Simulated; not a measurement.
**BiSb: an internal coordinate against the cell**

How does the energy of BiSb (R3m, No. 160; 2 atoms in the cell) change over two coordinates at once? A grid of runs gives the map.

Program: an electronic-structure code. Level of theory: DFT LDA, scalar-relativistic, plane waves, PAW. These are calculated values, not measurements.

17 further runs of the same task are left out: 17 set aside as unsound or not needed.

## (1) Starting point

Symmetry: R3m, No. 160, trigonal system. The conventional cell has a = 4.453 Å, b = 4.453 Å, c = 11.925 Å, α = 90.00°, β = 90.00°, γ = 120.00°. Sb (site symmetry 3m) is surrounded by 3 Bi at 3.01 Å. Around Bi (site symmetry 3m) lie 3 Sb at 3.01 Å.

As a file:

```
CELL_PARAMETERS angstrom
2.22630 1.28535 3.97515
-2.22630 1.28535 3.97515
0.00000 -2.57070 3.97515
ATOMIC_POSITIONS crystal
Sb 0.76803 0.76803 0.76803
Bi 0.23197 0.23197 0.23197
```

Source of the structure: the Materials Project (structure only).

## (2) Probe: one point at the start

input.yaml reads:

```yaml
crystal:
  lattice:
    - [2.226295638, 1.2853523859, 3.97514957]
    - [-2.226295638, 1.2853523859, 3.97514957]
    - [0.0, -2.5707047717, 3.97514957]
  atoms:
    - { symbol: Sb, position: [0.76803116, 0.76803116, 0.76803116] }
    - { symbol: Bi, position: [0.23196749, 0.23196749, 0.23196749] }
basis:
  ecutwfc: 420
kpoints:
  mp_grid: { grid: [6, 6, 6] }
hamiltonian:
  xc: lda
scf:
  occupations: { method: gaussian, width: 0.1 }
output:
  forces: true
  stress: true
  eigenvalues: true
```

On the command line:

```
> dft run input.yaml --threads 1 --pin off --max-ram 2048MiB --backend cpu --events-out ev --progress --plain --runs-dir out
```

What it wrote, cut to the lines that bear on the results:

```text
[...]
SCF converged after 6 iterations
Free energy (F): -18421.662042 eV
[...]
E sigma→0 (E₀):  -18421.661167 eV
Entropy (-TS):   -0.001750 eV (-0.875 meV/atom)
Fermi energy:    8.798116 eV
[...]
--- Forces (eV/Å), atoms counted from 1 ---
  atom   1  Sb    -0.00000000     0.00000000     0.09516883
  atom   2  Bi     0.00000000    -0.00000000    -0.09516589
[...]
--- Stress (GPa, compression-positive) ---
       -2.638335      -0.000000      -0.000000
       -0.000000      -2.638335      -0.000000
       -0.000000      -0.000000      -2.966365
  P = ⅓ Tr σ = -2.7477 GPa (-27.477 kbar)
--- Band table (eV; the first three rows and the last of 32) ---
  k-point 0: bands = ["-19.9003", "-19.9003", "-19.8820", "-19.8820", "-19.8728", "-13.8818", "-13.8818", "-13.8671", "-13.8665", "-13.8665", "-3.8528", "2.5503", "7.1708", "7.5670", "7.5670", "11.0474", "11.6378", "11.6378", "14.5057"]
[...]
```

Run time: 4.6 s. Hardware: 1 thread of Arm Neoverse V1, shared host; peak memory 0.34 GiB.

Read-out: pressure -2.7 GPa, largest force 0.10 eV/Å, gap on this mesh 0.11 eV. The gap decides the next run's mesh: 12×12×12 points and a smearing of 0.01 eV.

## (3) Relaxing cell and atoms

input.yaml: that of step 2 with these lines changed.

```diff
@@ -11,3 +11,3 @@
 kpoints:
-  mp_grid: { grid: [6, 6, 6] }
+  mp_grid: { grid: [12, 12, 12] }
 hamiltonian:
@@ -15,3 +15,3 @@
 scf:
-  occupations: { method: gaussian, width: 0.1 }
+  occupations: { method: gaussian, width: 0.01 }
 output:
@@ -20 +20,6 @@
   eigenvalues: true
+relax:
+  adjacent_minimum: "off"
+  f_tol: 0.005
+  max_steps: 80
+  cell: { stress_tol: 0.05 }
```

On the command line:

```
> dft run input.yaml --threads 1 --pin off --max-ram 2048MiB --backend cpu --events-out ev --progress --plain --runs-dir out
```

What it wrote:

```text
Warning: RAYON_NUM_THREADS=1 ignored (pool sized by the plan → 1); use --threads N
Engine: dft, aarch64-unknown-linux-gnu
Pseudopotentials: kind: paw
Pseudopotential: Sb, paw, valence charge 15, recommended cutoff 420 eV (normal), Sb.paw
Pseudopotential: Bi, paw, valence charge 15, recommended cutoff 420 eV (normal), Bi.paw
Functional definition: SPW92
  exchange = slater_x
  correlation = pw_c
Crystal: 2 atoms, lattice volume = 68.251 Å³
Basis set: ecut = 420 eV, 1321 PW (Γ)
Bands: 19, of which v1, the nominal top of the filled ones, is band 15 counted from 1 (14 counted from 0)
Symmetry: 6 space group operations
Space group: R3m (ITA 160), of the structure as read, at distance tolerance 4.1e-5 Å
k-points: 189 of 1728 (time reversal used)
Non-local potential: Sb, projectors of the file, l = 0: 2, l = 1: 2, l = 2: 2, l = 3: 2
Non-local potential: Bi, projectors of the file, l = 0: 2, l = 1: 2, l = 2: 2, l = 3: 2
PAW form: soft (Blöchl's): semilocal exchange-correlation on the pseudo side does not see the compensation charge
PAW frozen core: Sb, regenerated for the run's functional, and the local potential with it (the file was generated under x = pbe(κ = 0.804, μ = 0.2195149727645171), c = pbe(β = 0.06672455060314922))
PAW frozen core: Bi, regenerated for the run's functional, and the local potential with it (the file was generated under x = pbe(κ = 0.804, μ = 0.2195149727645171), c = pbe(β = 0.06672455060314922))
PAW one-centre angular grid: Sb, 590 points (default); XC on 64 Gauss nodes
PAW one-centre angular grid: Bi, 590 points (default); XC on 64 Gauss nodes
Initial density: superposition of atomic densities (neutral atoms: chi_scale 0, normalization atom), corrected by the library's trained network
Initial wavefunctions: pseudopotential atomic-orbital guess
Functional: x = slater, c = lda
SCF iter   1: F=—  HF=-18421.640567 eV  |F-HF|=—  |Δ(HF+E_count)|=         —  Δρ=4.85e-3  dr2=7.69e-3  ethr=1.77e-3  ⟨swp⟩=6.8  Hψ=19684  notcnv=0
preconditioner: auto → none  [insulator: Δε(μ)=0.038 eV  Ē_g=8.622 eV  σ=0.010 eV  W_gap=0.99  n_scr=14 (ndim 8)  ℏωp=14.2 eV  f_vac=0.005  D(μ)=0.01/eV (n_scr^D=0)  ε∞_Penn≈3.7]
SCF iter   2: F=—  HF=-18421.636576 eV  |F-HF|=—  |Δ(HF+E_count)|=   3.99e-3  Δρ=2.06e-3  dr2=1.32e-3  ethr=2.56e-5  ⟨swp⟩=3.0  Hψ=8717  notcnv=0
SCF iter   3: F=—  HF=-18421.636356 eV  |F-HF|=—  |Δ(HF+E_count)|=   2.21e-4  Δρ=4.18e-4  dr2=1.89e-4  ethr=4.41e-6  ⟨swp⟩=2.0  Hψ=7182  notcnv=0
SCF iter   4: F=—  HF=-18421.636290 eV  |F-HF|=—  |Δ(HF+E_count)|=   6.56e-5  Δρ=9.91e-5  dr2=4.55e-6  ethr=6.31e-7  ⟨swp⟩=2.0  Hψ=6002  notcnv=0
SCF iter   5: F=—  HF=-18421.636296 eV  |F-HF|=—  |Δ(HF+E_count)|=   5.62e-6  Δρ=3.18e-5  dr2=5.43e-7  ethr=1.52e-8  ⟨swp⟩=2.0  Hψ=6426  notcnv=0
SCF iter   6: F=-18421.636295 eV  HF=-18421.636295 eV  |F-HF|=1.84e-9  |Δ(HF+E_count)|=   1.88e-7  Δρ=8.00e-6  dr2=3.04e-8  ethr=3.33e-10  ⟨swp⟩=6.0  Hψ=17745  notcnv=0
SCF 1 converged in 6 iterations: F = -18421.636295 eV  dr2 = 3.04e-8
relax step   1: F+E_penalty+E_count = -18421.63629548 eV  Δ(F+E_penalty+E_count) = +0.000e0 eV  max|allowed force component| = 1.730e-2 eV/Å  Δτ_max = 0.0000 Å  P = -2.689 GPa  Ω = 68.251 Å³  (6 SCF iters, dr2 threshold 1.00e-7 eV, accepted)
Crystal: 2 atoms, lattice volume = 62.476 Å³
Basis set: ecut = 420 eV, 1225 PW (Γ)
Initial density: handed on by an earlier stage of this run
Initial wavefunctions: those handed on with the density
iter 1 solved again at ethr=8.59e-6 eV; its pass at ethr=3.10e-3 eV (dr2=2.58e-3 eV) is discarded
SCF iter   1: F=—  HF=-18421.670506 eV  |F-HF|=—  |Δ(HF+E_count)|=         —  Δρ=1.96e-3  dr2=2.45e-3  ethr=8.59e-6  ⟨swp⟩=3.3  Hψ=27331  notcnv=0
preconditioner: auto → none  [insulator: Δε(μ)=0.039 eV  Ē_g=9.019 eV  σ=0.010 eV  W_gap=0.99  n_scr=14 (ndim 8)  ℏωp=14.9 eV  f_vac=0.000  D(μ)=0.01/eV (n_scr^D=0)  ε∞_Penn≈3.7]
SCF iter   2: F=—  HF=-18421.670037 eV  |F-HF|=—  |Δ(HF+E_count)|=   4.69e-4  Δρ=8.59e-4  dr2=4.89e-4  ethr=8.16e-6  ⟨swp⟩=1.9  Hψ=4039  notcnv=0
SCF iter   3: F=—  HF=-18421.669957 eV  |F-HF|=—  |Δ(HF+E_count)|=   7.95e-5  Δρ=2.53e-4  dr2=5.10e-5  ethr=1.63e-6  ⟨swp⟩=2.4  Hψ=5697  notcnv=0
SCF iter   4: F=—  HF=-18421.669931 eV  |F-HF|=—  |Δ(HF+E_count)|=   2.62e-5  Δρ=4.56e-5  dr2=6.80e-7  ethr=1.70e-7  ⟨swp⟩=2.0  Hψ=6426  notcnv=0
iter 5 did not close the SCF: its close was put off for the readings that it lacked (scf_convergence_deferred on its scf_iter line)
SCF iter   5: F=-18421.669931 eV  HF=-18421.669931 eV  |F-HF|=2.20e-8  |Δ(HF+E_count)|=   1.51e-7  Δρ=1.37e-5  dr2=5.69e-8  ethr=2.27e-9  ⟨swp⟩=3.0  Hψ=6432  notcnv=0
SCF iter   6: F=-18421.669931 eV  HF=-18421.669931 eV  |F-HF|=2.34e-9  |Δ(HF+E_count)|=   6.30e-9  Δρ=3.52e-6  dr2=5.22e-9  ethr=1.90e-10  ⟨swp⟩=3.0  Hψ=11939  notcnv=0
SCF 2 converged in 6 iterations: F = -18421.669931 eV  dr2 = 5.22e-9
relax step   2: F+E_penalty+E_count = -18421.66993096 eV  Δ(F+E_penalty+E_count) = -3.364e-2 eV  max|allowed force component| = 2.948e-1 eV/Å  Δτ_max = 0.0166 Å  P = +1.521 GPa  Ω = 62.476 Å³  energy of the carried Pulay correction = +1.018e-3 eV  (6 SCF iters, dr2 threshold 2.00e-7 eV, accepted)
Crystal: 2 atoms, lattice volume = 63.574 Å³
Basis set: ecut = 420 eV, 1267 PW (Γ)
iter 1 solved again at ethr=1.95e-6 eV; its pass at ethr=3.10e-3 eV (dr2=5.85e-4 eV) is discarded
SCF iter   1: F=—  HF=-18421.684040 eV  |F-HF|=—  |Δ(HF+E_count)|=         —  Δρ=8.86e-4  dr2=5.10e-4  ethr=1.95e-6  ⟨swp⟩=2.5  Hψ=26100  notcnv=0
preconditioner: auto → none  [insulator: Δε(μ)=0.059 eV  Ē_g=8.909 eV  σ=0.010 eV  W_gap=1.00  n_scr=14 (ndim 8)  ℏωp=14.7 eV  f_vac=0.002  D(μ)=0.00/eV (n_scr^D=0)  ε∞_Penn≈3.7]
SCF iter   2: F=—  HF=-18421.683909 eV  |F-HF|=—  |Δ(HF+E_count)|=   1.31e-4  Δρ=3.96e-4  dr2=8.08e-5  ethr=1.70e-6  ⟨swp⟩=2.0  Hψ=5232  notcnv=0
SCF iter   3: F=—  HF=-18421.683907 eV  |F-HF|=—  |Δ(HF+E_count)|=   1.83e-6  Δρ=8.10e-5  dr2=5.54e-6  ethr=2.69e-7  ⟨swp⟩=2.1  Hψ=4728  notcnv=0
iter 4 did not close the SCF: its close was put off for the readings that it lacked (scf_convergence_deferred on its scf_iter line)
SCF iter   4: F=-18421.683905 eV  HF=-18421.683905 eV  |F-HF|=1.54e-8  |Δ(HF+E_count)|=   1.72e-6  Δρ=2.37e-5  dr2=1.59e-7  ethr=1.85e-8  ⟨swp⟩=2.0  Hψ=6426  notcnv=0
iter 5 did not close the SCF: its close was put off for the readings that it lacked (scf_convergence_deferred on its scf_iter line)
SCF iter   5: F=-18421.683905 eV  HF=-18421.683905 eV  |F-HF|=2.46e-9  |Δ(HF+E_count)|=   1.68e-8  Δρ=4.52e-6  dr2=8.58e-9  ethr=5.31e-10  ⟨swp⟩=2.0  Hψ=6037  notcnv=0
SCF iter   6: F=-18421.683905 eV  HF=-18421.683905 eV  |F-HF|=5.82e-11  |Δ(HF+E_count)|=  4.37e-10  Δρ=5.05e-7  dr2=1.01e-10  ethr=2.86e-11  ⟨swp⟩=2.0  Hψ=11522  notcnv=0
SCF 3 converged in 6 iterations: F = -18421.683905 eV  dr2 = 1.01e-10
relax step   3: F+E_penalty+E_count = -18421.68390538 eV  Δ(F+E_penalty+E_count) = -1.397e-2 eV  max|allowed force component| = 9.079e-2 eV/Å  Δτ_max = 0.0141 Å  P = +0.018 GPa  Ω = 63.574 Å³  energy of the carried Pulay correction = +8.178e-4 eV  (6 SCF iters, dr2 threshold 2.00e-7 eV, accepted)
Crystal: 2 atoms, lattice volume = 62.762 Å³
iter 1 solved again at ethr=2.31e-6 eV; its pass at ethr=3.10e-3 eV (dr2=6.94e-4 eV) is discarded
SCF iter   1: F=—  HF=-18421.688813 eV  |F-HF|=—  |Δ(HF+E_count)|=         —  Δρ=1.22e-3  dr2=6.94e-4  ethr=2.31e-6  ⟨swp⟩=2.9  Hψ=26712  notcnv=0
preconditioner: auto → none  [insulator: Δε(μ)=0.047 eV  Ē_g=8.943 eV  σ=0.010 eV  W_gap=1.00  n_scr=14 (ndim 8)  ℏωp=14.8 eV  f_vac=0.000  D(μ)=0.00/eV (n_scr^D=0)  ε∞_Penn≈3.7]
SCF iter   2: F=—  HF=-18421.688635 eV  |F-HF|=—  |Δ(HF+E_count)|=   1.77e-4  Δρ=5.33e-4  dr2=1.06e-4  ethr=2.31e-6  ⟨swp⟩=3.0  Hψ=6846  notcnv=0
SCF iter   3: F=—  HF=-18421.688613 eV  |F-HF|=—  |Δ(HF+E_count)|=   2.20e-5  Δρ=1.23e-4  dr2=8.98e-6  ethr=3.54e-7  ⟨swp⟩=2.0  Hψ=4117  notcnv=0
SCF iter   4: F=—  HF=-18421.688611 eV  |F-HF|=—  |Δ(HF+E_count)|=   2.01e-6  Δρ=3.45e-5  dr2=3.91e-7  ethr=2.99e-8  ⟨swp⟩=2.0  Hψ=6426  notcnv=0
iter 5 did not close the SCF: its close was put off for the readings that it lacked (scf_convergence_deferred on its scf_iter line)
SCF iter   5: F=-18421.688611 eV  HF=-18421.688611 eV  |F-HF|=1.42e-9  |Δ(HF+E_count)|=   3.76e-9  Δρ=6.39e-6  dr2=1.31e-8  ethr=1.30e-9  ⟨swp⟩=2.0  Hψ=6080  notcnv=0
SCF iter   6: F=-18421.688611 eV  HF=-18421.688611 eV  |F-HF|=1.31e-10  |Δ(HF+E_count)|=   3.74e-9  Δρ=9.80e-7  dr2=2.59e-10  ethr=4.38e-11  ⟨swp⟩=2.0  Hψ=11667  notcnv=0
SCF 4 converged in 6 iterations: F = -18421.688611 eV  dr2 = 2.59e-10
relax step   4: F+E_penalty+E_count = -18421.68861147 eV  Δ(F+E_penalty+E_count) = -4.706e-3 eV  max|allowed force component| = 3.180e-2 eV/Å  Δτ_max = 0.0266 Å  P = +0.069 GPa  Ω = 62.762 Å³  energy of the carried Pulay correction = +9.658e-4 eV  (6 SCF iters, dr2 threshold 2.00e-7 eV, accepted)
Crystal: 2 atoms, lattice volume = 62.910 Å³
iter 1 solved again at ethr=1.91e-7 eV; its pass at ethr=3.10e-3 eV (dr2=5.74e-5 eV) is discarded
SCF iter   1: F=—  HF=-18421.688840 eV  |F-HF|=—  |Δ(HF+E_count)|=         —  Δρ=2.49e-4  dr2=5.54e-5  ethr=1.91e-7  ⟨swp⟩=3.0  Hψ=26926  notcnv=0
preconditioner: auto → none  [insulator: Δε(μ)=0.069 eV  Ē_g=8.940 eV  σ=0.010 eV  W_gap=1.00  n_scr=14 (ndim 8)  ℏωp=14.8 eV  f_vac=0.000  D(μ)=0.00/eV (n_scr^D=0)  ε∞_Penn≈3.7]
SCF iter   2: F=—  HF=-18421.688828 eV  |F-HF|=—  |Δ(HF+E_count)|=   1.21e-5  Δρ=1.26e-4  dr2=6.55e-6  ethr=1.85e-7  ⟨swp⟩=3.0  Hψ=6419  notcnv=0
SCF iter   3: F=—  HF=-18421.688828 eV  |F-HF|=—  |Δ(HF+E_count)|=   1.34e-7  Δρ=4.29e-5  dr2=9.51e-7  ethr=2.18e-8  ⟨swp⟩=2.9  Hψ=6593  notcnv=0
iter 4 did not close the SCF: its close was put off for the readings that it lacked (scf_convergence_deferred on its scf_iter line)
SCF iter   4: F=-18421.688828 eV  HF=-18421.688828 eV  |F-HF|=1.64e-9  |Δ(HF+E_count)|=   9.98e-9  Δρ=6.75e-6  dr2=1.81e-8  ethr=3.17e-9  ⟨swp⟩=2.6  Hψ=5494  notcnv=0
iter 5 did not close the SCF: its close was put off for the readings that it lacked (scf_convergence_deferred on its scf_iter line)
SCF iter   5: F=-18421.688828 eV  HF=-18421.688828 eV  |F-HF|=1.16e-10  |Δ(HF+E_count)|=   2.94e-9  Δρ=9.30e-7  dr2=3.57e-10  ethr=6.04e-11  ⟨swp⟩=2.4  Hψ=5342  notcnv=0
SCF iter   6: F=-18421.688828 eV  HF=-18421.688828 eV  |F-HF|=1.09e-11  |Δ(HF+E_count)|=  1.46e-11  Δρ=2.51e-7  dr2=2.47e-11  ethr=1.19e-12  ⟨swp⟩=1.0  Hψ=10773  notcnv=0
SCF 5 converged in 6 iterations: F = -18421.688828 eV  dr2 = 2.47e-11
relax step   5: F+E_penalty+E_count = -18421.68882762 eV  Δ(F+E_penalty+E_count) = -2.161e-4 eV  max|allowed force component| = 2.055e-2 eV/Å  Δτ_max = 0.0054 Å  P = -0.022 GPa  Ω = 62.910 Å³  energy of the carried Pulay correction = +9.387e-4 eV  (6 SCF iters, dr2 threshold 8.67e-8 eV, accepted)
Crystal: 2 atoms, lattice volume = 62.877 Å³
iter 1 solved again at ethr=9.30e-8 eV; its pass at ethr=3.10e-3 eV (dr2=2.79e-5 eV) is discarded
SCF iter   1: F=—  HF=-18421.689036 eV  |F-HF|=—  |Δ(HF+E_count)|=         —  Δρ=9.79e-5  dr2=8.87e-6  ethr=9.30e-8  ⟨swp⟩=3.0  Hψ=25045  notcnv=0
preconditioner: auto → none  [insulator: Δε(μ)=0.061 eV  Ē_g=8.940 eV  σ=0.010 eV  W_gap=1.00  n_scr=14 (ndim 8)  ℏωp=14.8 eV  f_vac=0.000  D(μ)=0.00/eV (n_scr^D=0)  ε∞_Penn≈3.7]
SCF iter   2: F=—  HF=-18421.689034 eV  |F-HF|=—  |Δ(HF+E_count)|=   1.96e-6  Δρ=5.01e-5  dr2=1.06e-6  ethr=2.96e-8  ⟨swp⟩=3.0  Hψ=6340  notcnv=0
SCF iter   3: F=—  HF=-18421.689034 eV  |F-HF|=—  |Δ(HF+E_count)|=   2.99e-8  Δρ=1.64e-5  dr2=1.47e-7  ethr=3.52e-9  ⟨swp⟩=3.0  Hψ=6800  notcnv=0
iter 4 did not close the SCF: its close was put off for the readings that it lacked (scf_convergence_deferred on its scf_iter line)
SCF iter   4: F=-18421.689034 eV  HF=-18421.689034 eV  |F-HF|=4.18e-10  |Δ(HF+E_count)|=   1.21e-9  Δρ=2.99e-6  dr2=3.34e-9  ethr=4.91e-10  ⟨swp⟩=2.7  Hψ=5610  notcnv=0
iter 5 did not close the SCF: its close was put off for the readings that it lacked (scf_convergence_deferred on its scf_iter line)
SCF iter   5: F=-18421.689034 eV  HF=-18421.689034 eV  |F-HF|=2.18e-11  |Δ(HF+E_count)|=  6.62e-10  Δρ=3.80e-7  dr2=6.07e-11  ethr=1.11e-11  ⟨swp⟩=2.2  Hψ=5023  notcnv=0
SCF iter   6: F=-18421.689034 eV  HF=-18421.689034 eV  |F-HF|=3.64e-12  |Δ(HF+E_count)|=  1.46e-11  Δρ=9.66e-8  dr2=4.04e-12  ethr=1.00e-12  ⟨swp⟩=1.0  Hψ=10767  notcnv=0
SCF 6 converged in 6 iterations: F = -18421.689034 eV  dr2 = 4.04e-12
relax step   6: F+E_penalty+E_count = -18421.68903435 eV  Δ(F+E_penalty+E_count) = -2.067e-4 eV  max|allowed force component| = 3.924e-4 eV/Å  Δτ_max = 0.0018 Å  P = -0.001 GPa  Ω = 62.877 Å³  energy of the carried Pulay correction = +9.446e-4 eV  (6 SCF iters, dr2 threshold 4.87e-8 eV, accepted)
Initial wavefunctions: pseudopotential atomic-orbital guess (no wavefunctions were taken with the density)
iter 1 solved again at ethr=4.29e-7 eV; its pass at ethr=3.10e-3 eV (dr2=1.29e-4 eV) is discarded
SCF iter   1: F=—  HF=-18421.688076 eV  |F-HF|=—  |Δ(HF+E_count)|=         —  Δρ=9.04e-5  dr2=8.37e-7  ethr=4.29e-7  ⟨swp⟩=4.0  Hψ=29658  notcnv=0
SCF iter   2: F=—  HF=-18421.688080 eV  |F-HF|=—  |Δ(HF+E_count)|=   4.10e-6  Δρ=4.30e-5  dr2=1.66e-7  ethr=2.79e-9  ⟨swp⟩=2.1  Hψ=5988  notcnv=0
SCF iter   3: F=—  HF=-18421.688081 eV  |F-HF|=—  |Δ(HF+E_count)|=   6.67e-8  Δρ=4.86e-6  dr2=3.27e-9  ethr=5.53e-10  ⟨swp⟩=2.1  Hψ=4489  notcnv=0
SCF iter   4: F=—  HF=-18421.688081 eV  |F-HF|=—  |Δ(HF+E_count)|=  8.44e-10  Δρ=5.40e-7  dr2=7.13e-11  ethr=1.09e-11  ⟨swp⟩=2.0  Hψ=5528  notcnv=0
iter 5 did not close the SCF: its close was put off for the readings that it lacked (scf_convergence_deferred on its scf_iter line)
SCF iter   5: F=-18421.688081 eV  HF=-18421.688081 eV  |F-HF|=1.46e-11  |Δ(HF+E_count)|=  2.18e-11  Δρ=1.21e-7  dr2=5.91e-12  ethr=1.00e-12  ⟨swp⟩=1.1  Hψ=3735  notcnv=0
SCF iter   6: F=-18421.688081 eV  HF=-18421.688081 eV  |F-HF|=0.00e0  |Δ(HF+E_count)|=  7.28e-12  Δρ=2.32e-8  dr2=2.23e-13  ethr=1.00e-12  ⟨swp⟩=5.1  Hψ=17403  notcnv=0
SCF 7 converged in 6 iterations: F = -18421.688081 eV  dr2 = 2.23e-13
relax step   7: F+E_penalty+E_count = -18421.68808056 eV  Δ(F+E_penalty+E_count) = +9.538e-4 eV  max|allowed force component| = 4.680e-4 eV/Å  Δτ_max = 0.0000 Å  P = -0.001 GPa  Ω = 62.877 Å³  stress off target by 5.11e-3 GPa  SCF on the basis re-selected at this cell (its energy is not comparable with the rows above)  (6 SCF iters)
basis re-selected at this cell: Δ(F+E_penalty+E_count) = +9.538e-4 eV, ΔP = -0.001 GPa vs the last step (what re-selecting the basis moved, of the pressure what is left beyond the Pulay correction that the steps carried, after the strain that the cell walked since its last selection, with what the two solves' SCF thresholds leave and, on support functions, any second-order correction that the steps lacked; it is no measure of the basis error at this ecutwfc). This SCF's stress stands 5.11e-3 GPa from its target on what of the cell is left free (relax.cell.stress_tol is 5.00e-2 GPa) and its largest allowed force component is 4.68e-4 eV/Å (relax.f_tol is 5.00e-3 eV/Å): within both
SCF converged after 6 iterations
Free energy (F): -18421.688081 eV
Harris-Foulkes:  -18421.688081 eV  (|F-HF|=0.00e0)
Internal energy: -18421.688081 eV  (E = F + TS)
E sigma→0 (E₀):  -18421.688081 eV
Fermi energy:    10.000164 eV
--- Per-component energies (eV) ---
  E_band       = -269.762021
  E_kinetic    = 512.586004
  E_local      = -3103.484136  (includes V_loc(G=0)·N_el)
  E_nonlocal   = 930.164121
  E_hartree    = 1209.127005
  E_xc         = -289.040285
  E_vxc        = -242.833933  (∫ρ·V_xc dr)
  E_paw        = -14779.492520  (= ΣΔE_a)
  E_vpaw       = -784.447566  (= ΣTr[D̂ρ^β])
  E_aug_tail   = -0.000524  (compensation charges beyond the density's cutoff)
  E_ewald      = -2902.101684
  E_core_change = 0.553939  (= ΣΔE_core)
  E_smearing   = -0.000000  (= −TS)
  E_closure    = 0.000000  (closes the sum)
  Σ components = -18421.688081   (vs F -18421.688081, Δ=0.00e0)
--- Forces (eV/Å), atoms counted from 1 ---
  atom   1  Sb     0.00000000    -0.00000000    -0.00046800
  atom   2  Bi     0.00000000     0.00000000     0.00046798
  max |Σ_I F_I| component: 2.30e-8 eV/Å
--- Stress (GPa, compression-positive) ---
        0.000557      -0.000000      -0.000000
       -0.000000       0.000557      -0.000000
       -0.000000      -0.000000      -0.005115
  P = ⅓ Tr σ = -0.0013 GPa (-0.013 kbar)
--- Band table (eV; the first three rows and the last of 189) ---
  k-point 0: bands = ["-18.7551", "-18.7551", "-18.7364", "-18.7364", "-18.7274", "-12.7663", "-12.7663", "-12.7523", "-12.7523", "-12.7519", "-3.1104", "4.0957", "8.3697", "8.5637", "8.5637", "12.7177", "13.1050", "13.1050", "15.5121"]
  k-point 1: bands = ["-18.7549", "-18.7548", "-18.7363", "-18.7363", "-18.7273", "-12.7673", "-12.7665", "-12.7523", "-12.7521", "-12.7512", "-3.0401", "3.8518", "8.4015", "8.5628", "8.6374", "12.5729", "12.8374", "12.8907", "15.1516"]
  k-point 2: bands = ["-18.7545", "-18.7540", "-18.7360", "-18.7359", "-18.7268", "-12.7701", "-12.7674", "-12.7523", "-12.7514", "-12.7495", "-2.8313", "3.2238", "8.4477", "8.5672", "8.8326", "12.0679", "12.3079", "12.3658", "14.9586"]
  k-point 188: bands = ["-18.7535", "-18.7535", "-18.7334", "-18.7334", "-18.7261", "-12.7774", "-12.7774", "-12.7499", "-12.7455", "-12.7455", "-1.6592", "0.6764", "9.2367", "9.2367", "9.3949", "10.3534", "10.3534", "10.9042", "17.4885"]
--- Relaxed structure (6 steps of the walk, 6 accepted, 1 SCFs on fresh bases) ---
  F+E_penalty+E_count = -18421.68808056 eV   max|allowed force component| = 4.680e-4 eV/Å   (the final SCF, on the basis selected at the relaxed cell)
  cell:  # Å, volume = 62.8771 Å³
    - [2.1998180935445073, 1.270065568491857, 3.7508369970173874]
    - [-2.1998180935445073, 1.270065568491857, 3.7508369970173874]
    - [-8.91937515323221e-18, -2.5401311369365347, 3.750836997033362]
  atoms:
    - { symbol: Sb, position: [0.7635260335459682, 0.7635260335459682, 0.7635260335459684] }
    - { symbol: Bi, position: [0.23647261645403167, 0.23647261645403167, 0.23647261645403173] }
```

Wall time 3.8 min (1 thread of Arm Neoverse V1, shared host); peak memory 0.54 GiB.

Step by step:

```csv
step,E - E(step 1) (eV/cell),largest force component (eV/Å),pressure (GPa),volume (Å³)
1,0.0000,0.0173,-2.69,68.25
2,-0.0336,0.2948,1.52,62.48
3,-0.0476,0.0908,0.02,63.57
4,-0.0523,0.0318,0.07,62.76
5,-0.0525,0.0205,-0.02,62.91
6,-0.0527,0.0004,0.00,62.88
7,-0.0518,0.0005,0.00,62.88
```

Step 1 is the start. Step 7 repeats the geometry before it on a plane-wave basis chosen anew for that cell, so its energy need not be comparable with the rows above.

Lengths and angles in the start's conventional setting:

|  | before | after | change |
| --- | --- | --- | --- |
| a (Å) | 4.453 | 4.400 | -1.2 % |
| b (Å) | 4.453 | 4.400 | -1.2 % |
| c (Å) | 11.925 | 11.253 | -5.6 % |
| volume (Å³/atom) | 34.13 | 31.44 | -7.9 % |
| shortest distance (Å) | 3.006 | 2.987 | -0.6 % |
| space group (0.01 Å) | R3m | R3m | same |

Forces and stress were held to the start's 6 operations: a distortion of lower symmetry was not tested.

(Part 1 of 3 ends here.)
